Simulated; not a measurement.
**C₄H₁₃NSi: inputs that go wrong**

Aim: try 3 inputs for C₄H₁₃NSi as typed, read how each ends, and find what has to change.

The runs use an electronic-structure code, Gaussian basis; the settings change from run to run.

1 further run of the same task is left out (it didn't finish). Runs told in other sessions of the task aren't counted.

## Step 1: The geometry

The geometry comes from an earlier relaxation with PBE0-D4 in a triple-zeta def2 set; it is a stationary point, not always the lowest conformer.

19 atoms, charge 0, spin multiplicity 1.

Atoms are counted from 1 here; the program's logs count them from 0.

Bond lengths: C1–C2 1.523 Å, C1–H7 1.092 Å, C1–H8 1.093 Å, C1–H9 1.092 Å, C2–C3 1.525 Å, C2–N4 1.460 Å, C2–H10 1.097 Å, C3–H11 1.093 Å, C3–H12 1.092 Å, C3–H13 1.093 Å, N4–C5 1.445 Å, N4–Si6 1.716 Å, C5–H14 1.092 Å, C5–H15 1.099 Å, C5–H16 1.095 Å, Si6–H17 1.487 Å, Si6–H18 1.498 Å, Si6–H19 1.487 Å. Angles: C2–C1–H7 110.3°, C2–C1–H8 111.6°, C2–C1–H9 110.7°, H7–C1–H8 107.2°, H7–C1–H9 108.5°, H8–C1–H9 108.4°, C1–C2–C3 111.2°, C1–C2–N4 111.9°, C1–C2–H10 107.1°, C3–C2–N4 113.0°, C3–C2–H10 107.5°, N4–C2–H10 105.8°, C2–C3–H11 111.3°, C2–C3–H12 111.0°, C2–C3–H13 110.6°, H11–C3–H12 108.1°, H11–C3–H13 107.4°, H12–C3–H13 108.2° and more.

## Step 2: Attempt 1

in.yaml

```yaml
crystal:
  periodic: [false, false, false]
  atoms:
    - {symbol: C, position_ang: [-0.962543, -1.622024, -0.582108]}
    - {symbol: C, position_ang: [-0.155562, -0.338235, -0.722666]}
    - {symbol: C, position_ang: [1.290756, -0.635096, -1.105213]}
    - {symbol: N, position_ang: [-0.270782, 0.508802, 0.461035]}
    - {symbol: C, position_ang: [0.247591, -0.021851, 1.701584]}
    - {symbol: Si, position_ang: [-0.488317, 2.201424, 0.278198]}
    - {symbol: H, position_ang: [-0.970657, -2.169142, -1.527590]}
    - {symbol: H, position_ang: [-0.534929, -2.286418, 0.173007]}
    - {symbol: H, position_ang: [-1.993768, -1.400245, -0.300998]}
    - {symbol: H, position_ang: [-0.602908, 0.234678, -1.544168]}
    - {symbol: H, position_ang: [1.784731, -1.246156, -0.345217]}
    - {symbol: H, position_ang: [1.862232, 0.288430, -1.223500]}
    - {symbol: H, position_ang: [1.334114, -1.186596, -2.047477]}
    - {symbol: Xx, position_ang: [0.022217, 0.668989, 2.517236]}
    - {symbol: H, position_ang: [1.335652, -0.173664, 1.692791]}
    - {symbol: H, position_ang: [-0.221556, -0.978217, 1.954063]}
    - {symbol: H, position_ang: [-1.440461, 2.428163, -0.841920]}
    - {symbol: H, position_ang: [0.750080, 2.983111, -0.036030]}
    - {symbol: H, position_ang: [-1.027688, 2.739649, 1.555676]}
basis:
  gaussian: {orbitals: "6-31++G**"}
hamiltonian: {xc: {name: PBE-QIDH}}
scf: {lower_state_search: off}
output: {forces: true}
```

The run is started by

```console
dft run in.yaml --threads 4 --pin off --events-out ev --progress --plain --max-ram 11315MiB
```

Standard output:

```text
Error: YAML parse error: error: line 17 column 16: `Xx` is not an element symbol (H … Og, case-exact)
  --> <input>:17:16
   |
15 |     - {symbol: H, position_ang: [1.862232, 0.288430, -1.223500]}
16 |     - {symbol: H, position_ang: [1.334114, -1.186596, -2.047477]}
17 |     - {symbol: Xx, position_ang: [0.022217, 0.668989, 2.517236]}
   |                ^ `Xx` is not an element symbol (H … Og, case-exact)
18 |     - {symbol: H, position_ang: [1.335652, -0.173664, 1.692791]}
19 |     - {symbol: H, position_ang: [-0.221556, -0.978217, 1.954063]}
   |
```

Wall time 0.05 s (4 threads of Arm Neoverse V2, shared host).

What is wrong: Refused before any calculation. An element symbol is wrong. Cure: correct the symbol.

## Step 3: Attempt 2

in.yaml

```yaml
crystal:
  periodic: [false, false, false]
  atoms:
    - {symbol: C, position_ang: [-0.962543, -1.622024, -0.582108]}
    - {symbol: C, position_ang: [-0.155562, -0.338235, -0.722666]}
    - {symbol: C, position_ang: [1.290756, -0.635096, -1.105213]}
    - {symbol: N, position_ang: [-0.270782, 0.508802, 0.461035]}
    - {symbol: C, position_ang: [0.247591, -0.021851, 1.701584]}
    - {symbol: Si, position_ang: [-0.488317, 2.201424, 0.278198]}
    - {symbol: H, position_ang: [-0.970657, -2.169142, -1.527590]}
    - {symbol: H, position_ang: [-0.534929, -2.286418, 0.173007]}
    - {symbol: H, position_ang: [-1.993768, -1.400245, -0.300998]}
    - {symbol: H, position_ang: [-0.602908, 0.234678, -1.544168]}
    - {symbol: H, position_ang: [1.784731, -1.246156, -0.345217]}
    - {symbol: H, position_ang: [1.862232, 0.288430, -1.223500]}
    - {symbol: H, position_ang: [1.334114, -1.186596, -2.047477]}
    - {symbol: H, position_ang: [0.022217, 0.668989, 2.517236]}
    - {symbol: H, position_ang: [1.335652, -0.173664, 1.692791]}
    - {symbol: H, position_ang: [-0.221556, -0.978217, 1.954063]}
    - {symbol: H, position_ang: [-1.440461, 2.428163, -0.841920]}
    - {symbol: H, position_ang: [0.750080, 2.983111, -0.036030]}
    - {symbol: H, position_ang: [-1.027688, 2.739649, 1.555676]}
basis:
  gaussian: {orbitals: def2-mTZVPP}
hamiltonian: {xc: {name: TPSS}, dispersion: d3bjatm}
output: {forces: true}
```

Same command.

Standard output:

```text
Error: YAML parse error: error: line 25 column 19: hamiltonian.xc: no functional is named "TPSS"; the names, which are not case-sensitive, are SVWN5, SPW92, PBE, PBE0, PBEsol, revPBE, revPBE0, RPBE, rPW86-PBE, HSE06, wPBEh, LC-wPBE, HISS, HF, BLYP, B3LYP, B3LYP5, BHLYP, CAM-B3LYP, r2SCAN, r2SCANh, r2SCAN0, r2SCAN50, B97, wB97, wB97X, wB97X-V, B97M-V, wB97M-V, B2PLYP, B2GP-PLYP, PBE0-DH, PBE-QIDH
  --> <input>:25:19
   |
23 | basis:
24 |   gaussian: {orbitals: def2-mTZVPP}
25 | hamiltonian: {xc: {name: TPSS}, dispersion: d3bjatm}
   |                   ^ hamiltonian.xc: no functional is named "TPSS"; the names, which are not case-sensitive, are SVWN5, SPW92, PBE, PBE0, PBEsol, revPBE, revPBE0, RPBE, rPW86-PBE, HSE06, wPBEh, LC-wPBE, HISS, HF, BLYP, B3LYP, B3LYP5, BHLYP, CAM-B3LYP, r2SCAN, r2SCANh, r2SCAN0, r2SCAN50, B97, wB97, wB97X, wB97X-V, B97M-V, wB97M-V, B2PLYP, B2GP-PLYP, PBE0-DH, PBE-QIDH
26 | output: {forces: true}
   |
```

Wall time 0.05 s (4 threads of Arm Neoverse V2, shared host).

**Diagnosis.** Refused before any calculation. The method's name isn't one that the program takes here. Cure: name a functional that the program knows.

## Step 4: Attempt 3

in.yaml

```yaml
crystal:
  periodic: [false, false, false]
  atoms:
    - {symbol: C, position_ang: [-0.577526, -0.973214, -0.407475]}
    - {symbol: C, position_ang: [-0.108893, -0.236765, -0.433600]}
    - {symbol: C, position_ang: [0.903529, -0.381058, -0.663128]}
    - {symbol: N, position_ang: [-0.189547, 0.356162, 0.322724]}
    - {symbol: C, position_ang: [0.173314, -0.015296, 1.191109]}
    - {symbol: Si, position_ang: [-0.292990, 1.320854, 0.194739]}
    - {symbol: H, position_ang: [-0.679460, -1.518399, -0.916554]}
    - {symbol: H, position_ang: [-0.320958, -1.371851, 0.121105]}
    - {symbol: H, position_ang: [-1.395638, -0.980172, -0.210699]}
    - {symbol: H, position_ang: [-0.422036, 0.164275, -1.080918]}
    - {symbol: H, position_ang: [1.070839, -0.872309, -0.207130]}
    - {symbol: H, position_ang: [1.303563, 0.201901, -0.856450]}
    - {symbol: H, position_ang: [0.800468, -0.830617, -1.228486]}
    - {symbol: H, position_ang: [0.015552, 0.468293, 1.762065]}
    - {symbol: H, position_ang: [0.934957, -0.104198, 1.015674]}
    - {symbol: H, position_ang: [-0.155089, -0.586930, 1.172438]}
    - {symbol: H, position_ang: [-1.008323, 1.456898, -0.505152]}
    - {symbol: H, position_ang: [0.450048, 1.789866, -0.021618]}
    - {symbol: H, position_ang: [-0.719382, 1.643789, 0.933406]}
basis:
  gaussian: {orbitals: aug-cc-pVTZ}
hamiltonian: {xc: {name: BLYP}, dispersion: d3bj}
```

Same command.

Standard output:

```text
Functional definition: BLYP
  name "BLYP"
  cite "Becke, Phys. Rev. A 38, 3098 (1988) doi:10.1103/PhysRevA.38.3098"
  cite "Lee, Yang & Parr, Phys. Rev. B 37, 785 (1988) doi:10.1103/PhysRevB.37.785"
  parameter beta = 0.0042
  parameter a = 0.04918
  parameter b = 0.132
  parameter c = 0.2533
  parameter d = 0.349
  exchange = b88_x(beta = beta)
  correlation = lyp_c(a = a, b = b, c = c, d = d)
2159 factors; their error is unknown
mean field evaluation 1: about -13458.3376 eV, gradient 2.6e2 eV
mean field evaluation 2: about -12044.1831 eV, gradient 6.7e2 eV
mean field evaluation 4: about -13560.3662 eV, gradient 3.5e1 eV
mean field evaluation 8: about -13562.4186 eV, gradient 2.0e-1 eV
mean field evaluation 16: about -13562.3969 eV, gradient 1.5e-4 eV
mean field -13562.39687115 eV, -498.4088920919 hartree, gradient 4.7e-5 eV, S^2 0.000000; 0 other end points of the search recorded, 4 dependent functions left out
reference -13562.39731523 eV, -498.4089084116 hartree; 29, 29 occupied and 546, 546 virtual orbitals, 2159 factors
Total energy: -13563.83302635 eV, -498.4616698223 hartree
```

Run time: 16 s. Hardware: 4 threads of Arm Neoverse V2, shared host; peak memory 1.4 GiB.

What is wrong: The run converged, but a converged run isn't a right one. The geometry is squeezed well below its size. The shortest distance is 0.66 Å (C5–H16), against 1.09 Å in the relaxed molecule. Its energy is no property of the relaxed molecule. Fix: use the relaxed coordinates.

## Step 5: How the tries ended

| attempt | level | ended | cause | time |
| --- | --- | --- | --- | --- |
| 1 | PBE-QIDH/6-31++G** | refused | an element symbol is wrong | 0.05 s |
| 2 | TPSS/def2-mTZVPP | refused | the method's name isn't one that the program takes here | 0.05 s |
| 3 | BLYP/aug-cc-pVTZ | converged | the geometry is squeezed well below its size | 16 s |

**Reading.** 2 refused, 1 converged. A refusal costs next to no computing time. The dangerous case is the input that converges on a wrong geometry, charge, spin, basis or grid: often only a look at the input shows it.
